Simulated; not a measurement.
# BGeHO+ (doublet): one geometry, many settings

What do other methods and options give for BGeHO+ (doublet) at this geometry, and how long do they take?

Method: the settings change from run to run; program: unnamed code, Gaussian basis.

18 further runs of the same task are left out: 6 that didn't finish, 12 set aside as unsound or not needed. Runs told in other sessions of the task aren't counted.

## 1. The geometry

The geometry is a PBE0/def2-TZVP stationary point (not a proven minimum) of the parent state, kept for this charge and spin. No spin-orbit coupling is included. The filled d shell of Ge may be among the frozen orbitals whatever the setting's name suggests.

4 atoms, charge 1, spin multiplicity 2.

Atoms are counted from 1 here; the program's logs count them from 0.

Bond lengths: B1–Ge2 2.020 Å, Ge2–O3 1.643 Å, Ge2–H4 1.543 Å. Angles: B1–Ge2–O3 123.0°, B1–Ge2–H4 111.0°, O3–Ge2–H4 126.0°.

## 2. CCSD on ROHF/6-31G*

in.yaml reads:

```yaml
crystal:
  periodic: [false, false, false]
  atoms:
    - {symbol: B, position_ang: [0.000000, -0.774100, 1.802429]}
    - {symbol: Ge, position_ang: [0.000000, 0.212658, 0.039677]}
    - {symbol: O, position_ang: [0.000000, -0.552059, -1.414527]}
    - {symbol: H, position_ang: [0.000000, 1.740121, 0.261323]}
basis:
  gaussian: {orbitals: "6-31G*"}
total_charge: 1
magnetization: {spin_polarized: false, initial_magnetization: 1}
correlation: {method: ccsd, electrons: outside_noble_gas, diis_vectors: 1}
```

On the command line:

```console
$ dft run in.yaml --threads 1 --pin off --events-out ev --progress --plain --max-ram 2393MiB
```

The program printed (excerpt; [...] marks lines left out):

```text
Functional definition: HF
  name "HF"
  cite "Fock, Z. Phys. 61, 126 (1930) doi:10.1007/BF01340294"
  parent pbe
[...]
606 factors; integrals over basis functions are off by at most 7.6e-4 eV
[...]
mean field -59176.46894155 eV, -2174.6951223507 hartree, gradient 2.5e-6 eV, S^2 0.750000; 18 other end points of the search recorded, 0 dependent functions left out
[...]
determinant -59176.46894155 eV, -2174.6951223507 hartree, with singles and doubles -59185.14511119 eV, -2175.0139657042 hartree
determinant -59176.45692062 eV, -2174.6946805895 hartree, with singles and doubles -59185.62481591 eV, -2175.0315945275 hartree
determinant -59175.73930104 eV, -2174.6683085566 hartree, with singles and doubles -59183.80554968 eV, -2174.9647377264 hartree
determinant -59175.73902433 eV, -2174.6682983875 hartree, with singles and doubles -59185.56553374 eV, -2175.0294159476 hartree
determinant -59174.75153947 eV, -2174.6320089885 hartree, with singles and doubles -59184.44102539 eV, -2174.9880910282 hartree
determinant -59174.33242666 eV, -2174.6166068765 hartree, with singles and doubles -59183.97691781 eV, -2174.9710353892 hartree
determinant -59173.95889226 eV, -2174.6028797407 hartree, with singles and doubles -59183.66735050 eV, -2174.9596590004 hartree
determinant -59173.75519913 eV, -2174.5953941563 hartree, with singles and doubles -59182.14516713 eV, -2174.9037197932 hartree
determinant -59176.46894155 eV, -2174.6951223507 hartree, with singles and doubles -59185.13063862 eV, -2175.0134338467 hartree
determinant -59176.45692062 eV, -2174.6946805895 hartree, with singles and doubles -59185.61895270 eV, -2175.0313790584 hartree
determinant -59175.73930104 eV, -2174.6683085566 hartree, with singles and doubles -59183.77697189 eV, -2174.9636875122 hartree
determinant -59175.73902433 eV, -2174.6682983875 hartree, with singles and doubles -59185.53503896 eV, -2175.0282952852 hartree
determinant -59176.46894155 eV, -2174.6951223507 hartree, with singles and doubles -59185.50960299 eV, -2175.0273605308 hartree
determinant -59176.45692062 eV, -2174.6946805895 hartree, with singles and doubles -59185.65356034 eV, -2175.0326508656 hartree
determinant -59175.73902433 eV, -2174.6682983875 hartree, with singles and doubles -59185.60946242 eV, -2175.0310302968 hartree
unrestricted determinant -59177.64425823 eV, -2174.7383144420 hartree, S^2 1.7455
16 core orbitals not correlated: weight in the atoms' cores, before any rotation towards them, 0.994 or more for the frozen orbitals, at most 0.008 for the correlated occupied ones
reference -59176.45692062 eV, -2174.6946805895 hartree; 7, 6 occupied and 44, 45 virtual orbitals, 606 factors
second order -8.73005346 eV of doubles, -0.03252800 eV of singles
cycle   1  -9.19663818 eV  change    1.5e-6 eV  update   5.8e-6
WARN: the results are in doubt because among natural orbitals full CI differs from the method by -0.216 eV
Total energy: -59185.65355880 eV, -2175.0326508090 hartree
In doubt: among natural orbitals full CI differs from the method by -0.216 eV
```

Wall time 48 s (1 thread of Arm Neoverse V1, shared host).

From the report: correlation -9.1966 eV; T1 0.063; largest double amplitude 0.09. The program marks this result as in doubt; its last lines say why.

## 3. CASSCF(5,5)/6-31G

in.yaml: that of step 2 with these lines changed.

```diff
@@ -8,5 +8,6 @@
 basis:
-  gaussian: {orbitals: "6-31G*"}
+  gaussian: {orbitals: 6-31G}
 total_charge: 1
 magnetization: {spin_polarized: false, initial_magnetization: 1}
-correlation: {method: ccsd, electrons: outside_noble_gas, diis_vectors: 1}
+correlation: {active_space: {window: {electrons: 5, orbitals: 5}}}
+accuracy: high
```

The command is unchanged.

The program printed (excerpt; [...] marks lines left out):

```text
Functional definition: HF
  name "HF"
  cite "Fock, Z. Phys. 61, 126 (1930) doi:10.1007/BF01340294"
  parent pbe
[...]
938 factors; integrals over basis functions are off by at most 4.6e-9 eV
[...]
mean field -59173.95856088 eV, -2174.6028675625 hartree, gradient 2.7e-8 eV, S^2 0.750000; 17 other end points of the search recorded, 0 dependent functions left out
reference -59173.95856088 eV, -2174.6028675625 hartree; 23, 22 occupied and 26, 27 virtual orbitals, 938 factors
state -59176.55714308 eV, -2174.6983636971 hartree
Total energy: -59176.55714308 eV, -2174.6983636971 hartree
```

Wall time 19 s (1 thread of Arm Neoverse V1, shared host).

From the report: 100 determinants; active occupations 1.95, 1.86, 1.00, 0.14, 0.05.

## 4. BCCD on UHF/cc-pVDZ

in.yaml: that of step 3 with these lines changed.

```diff
@@ -8,6 +8,6 @@
 basis:
-  gaussian: {orbitals: 6-31G}
+  gaussian: {orbitals: cc-pVDZ}
 total_charge: 1
-magnetization: {spin_polarized: false, initial_magnetization: 1}
-correlation: {active_space: {window: {electrons: 5, orbitals: 5}}}
-accuracy: high
+magnetization: {spin_polarized: true, initial_magnetization: 1}
+correlation: {method: bccd, electrons: outside_noble_gas}
+output: {forces: true}
```

Same command.

The program printed (excerpt; [...] marks lines left out):

```text
Functional definition: HF
  name "HF"
  cite "Fock, Z. Phys. 61, 126 (1930) doi:10.1007/BF01340294"
  parent pbe
[...]
632 factors; integrals over basis functions are off by at most 9.2e-4 eV
[...]
mean field -59184.79146469 eV, -2175.0009694348 hartree, gradient 2.2e-6 eV, S^2 1.745004; 39 other end points of the search recorded, 0 dependent functions left out
determinant -59184.79146469 eV, -2175.0009694348 hartree, with singles and doubles -59192.43445802 eV, -2175.2818442591 hartree
determinant -59184.59789913 eV, -2174.9938560317 hartree, with singles and doubles -59192.77744360 eV, -2175.2944487468 hartree
determinant -59184.52161718 eV, -2174.9910527217 hartree, with singles and doubles -59192.51909939 eV, -2175.2849547722 hartree
determinant -59184.35083401 eV, -2174.9847765560 hartree, with singles and doubles -59192.82937806 eV, -2175.2963573029 hartree
[...]
reference -59183.65402291 eV, -2174.9591692204 hartree; 7, 6 occupied and 37, 38 virtual orbitals, 632 factors
second order -8.95257302 eV of doubles, -0.00000000 eV of singles
cycle   1  -9.14944737 eV  change    2.7e-1 eV  update   8.7e-2
[...]
cycle  26  -9.30005261 eV  change    1.5e-6 eV  update   1.5e-6
WARN: the results are in doubt because among natural orbitals full CI differs from the method by -0.254 eV
[...]
Total energy: -59192.95407552 eV, -2175.3009398501 hartree
Atom 0 at     0.000000    -0.774100     1.802429 Å, force    -0.000000    -1.610434     2.373945 eV/Å
Atom 1 at     0.000000     0.212658     0.039677 Å, force     0.000000     2.384398    -2.730117 eV/Å
Atom 2 at     0.000000    -0.552059    -1.414527 Å, force    -0.000000    -0.611386     0.081706 eV/Å
Atom 3 at     0.000000     1.740121     0.261323 Å, force    -0.000000    -0.162578     0.274466 eV/Å
Dipole moment:    -0.000000     0.001122     1.474308 e Å
In doubt: among natural orbitals full CI differs from the method by -0.254 eV
```

Wall time 80 s (1 thread of Arm Neoverse V1, shared host); peak memory 0.25 GiB.

From the report: ⟨S²⟩ of the determinant 0.771 (pure doublet: 0.75); correlation -9.3001 eV; largest double amplitude 0.09. The program marks this result as in doubt; its last lines say why.

## 5. BCCD on UHF/def2-SVP

in.yaml: that of step 4 with these lines changed.

```diff
@@ -8,3 +8,3 @@
 basis:
-  gaussian: {orbitals: cc-pVDZ}
+  gaussian: {orbitals: def2-SVP}
 total_charge: 1
@@ -12,2 +12 @@
 correlation: {method: bccd, electrons: outside_noble_gas}
-output: {forces: true}
```

Launched as before.

The program printed (excerpt; [...] marks lines left out):

```text
Functional definition: HF
  name "HF"
  cite "Fock, Z. Phys. 61, 126 (1930) doi:10.1007/BF01340294"
  parent pbe
[...]
637 factors; integrals over basis functions are off by at most 1.5e-3 eV
[...]
mean field -59176.02205097 eV, -2174.6786994247 hartree, gradient 2.6e-6 eV, S^2 1.746308; 37 other end points of the search recorded, 0 dependent functions left out
determinant -59176.02205097 eV, -2174.6786994247 hartree, with singles and doubles -59183.62859651 eV, -2174.9582348174 hartree
determinant -59175.79527391 eV, -2174.6703655216 hartree, with singles and doubles -59183.93130034 eV, -2174.9693589779 hartree
determinant -59175.68955534 eV, -2174.6664804357 hartree, with singles and doubles -59183.64717891 eV, -2174.9589177081 hartree
determinant -59175.52542335 eV, -2174.6604486964 hartree, with singles and doubles -59183.97881807 eV, -2174.9711052226 hartree
[...]
determinant -59175.52542335 eV, -2174.6604486964 hartree, with singles and doubles -59184.16879450 eV, -2174.9780867274 hartree
determinant -59174.87917355 eV, -2174.6366994544 hartree, with singles and doubles -59184.08755408 eV, -2174.9751011971 hartree
determinant -59174.81461276 eV, -2174.6343268891 hartree, with singles and doubles -59184.21512157 eV, -2174.9797892157 hartree
16 core orbitals not correlated: weight in the atoms' cores, before any rotation towards them, 0.994 or more for the frozen orbitals, at most 0.008 for the correlated occupied ones
reference -59174.81461276 eV, -2174.6343268891 hartree; 7, 6 occupied and 42, 43 virtual orbitals, 637 factors
second order -8.96230882 eV of doubles, -0.00000000 eV of singles
cycle   1  -9.14059975 eV  change    2.6e-1 eV  update   8.7e-2
[...]
cycle  22  -9.28609022 eV  change   -5.1e-7 eV  update   9.0e-6
WARN: the results are in doubt because among natural orbitals full CI differs from the method by -0.247 eV
Total energy: -59184.10070298 eV, -2174.9755844103 hartree
In doubt: among natural orbitals full CI differs from the method by -0.247 eV
```

Wall time 76 s (1 thread of Arm Neoverse V1, shared host).

From the report: ⟨S²⟩ of the determinant 0.766 (pure doublet: 0.75); correlation -9.2861 eV; largest double amplitude 0.09. Mind the lines of doubt at the end of the log.

## 6. CISD/cc-pVDZ

in.yaml: that of step 5 with these lines changed.

```diff
@@ -8,5 +8,7 @@
 basis:
-  gaussian: {orbitals: def2-SVP}
+  gaussian: {orbitals: cc-pVDZ}
 total_charge: 1
-magnetization: {spin_polarized: true, initial_magnetization: 1}
-correlation: {method: bccd, electrons: outside_noble_gas}
+magnetization: {spin_polarized: false, initial_magnetization: 1}
+hamiltonian: {pseudopotentials: {relativity: scalar}}
+correlation: {active_space: {ras: {orbitals: [11, 1, 37], electrons: 23, max_holes: 2, max_particles: 2}, fixed_orbitals: true}}
+scf: {lower_state_search: full}
```

Launched as before.

The program printed (excerpt; [...] marks lines left out):

```text
Functional definition: HF
  name "HF"
  cite "Fock, Z. Phys. 61, 126 (1930) doi:10.1007/BF01340294"
  parent pbe
[...]
632 factors; integrals over basis functions are off by at most 9.2e-4 eV
[...]
mean field -59650.91948086 eV, -2192.1308580762 hartree, gradient 1.4e-6 eV, S^2 0.750000; 18 other end points of the search recorded, 0 dependent functions left out
reference -59650.91948086 eV, -2192.1308580762 hartree; 23, 22 occupied and 37, 38 virtual orbitals, 632 factors
state -59659.10131269 eV, -2192.4315348500 hartree
Total energy: -59659.10131269 eV, -2192.4315348500 hartree
Relativity: scalar
```

Run time: 56 s. Hardware: 1 thread of Arm Neoverse V1, shared host; peak memory 0.27 GiB.

From the report: 217,372 determinants.

## 7. The runs in one table

 † marks a result that the program doubts.

```csv
level,correlated,functions,energy (eV),time
CCSD on ROHF/6-31G* †,outside noble gas,67,-59185.6536,48 s
"CASSCF(5,5)/6-31G",,49,-59176.5571,19 s
BCCD on UHF/cc-pVDZ †,outside noble gas,60,-59192.9541,80 s
BCCD on UHF/def2-SVP †,outside noble gas,65,-59184.1007,76 s
CISD/cc-pVDZ (relativity set),valence,60,-59659.1013,56 s
```

## 8. What came out

| quantity | value |
| --- | --- |
| runs | 5 |
| quickest | CASSCF(5,5)/6-31G, 19 s |
| slowest | BCCD on UHF/cc-pVDZ †, 80 s |

**Reading.** BCCD on UHF/cc-pVDZ † took 4 times as long as CASSCF(5,5)/6-31G; the jobs differ in more than the method.
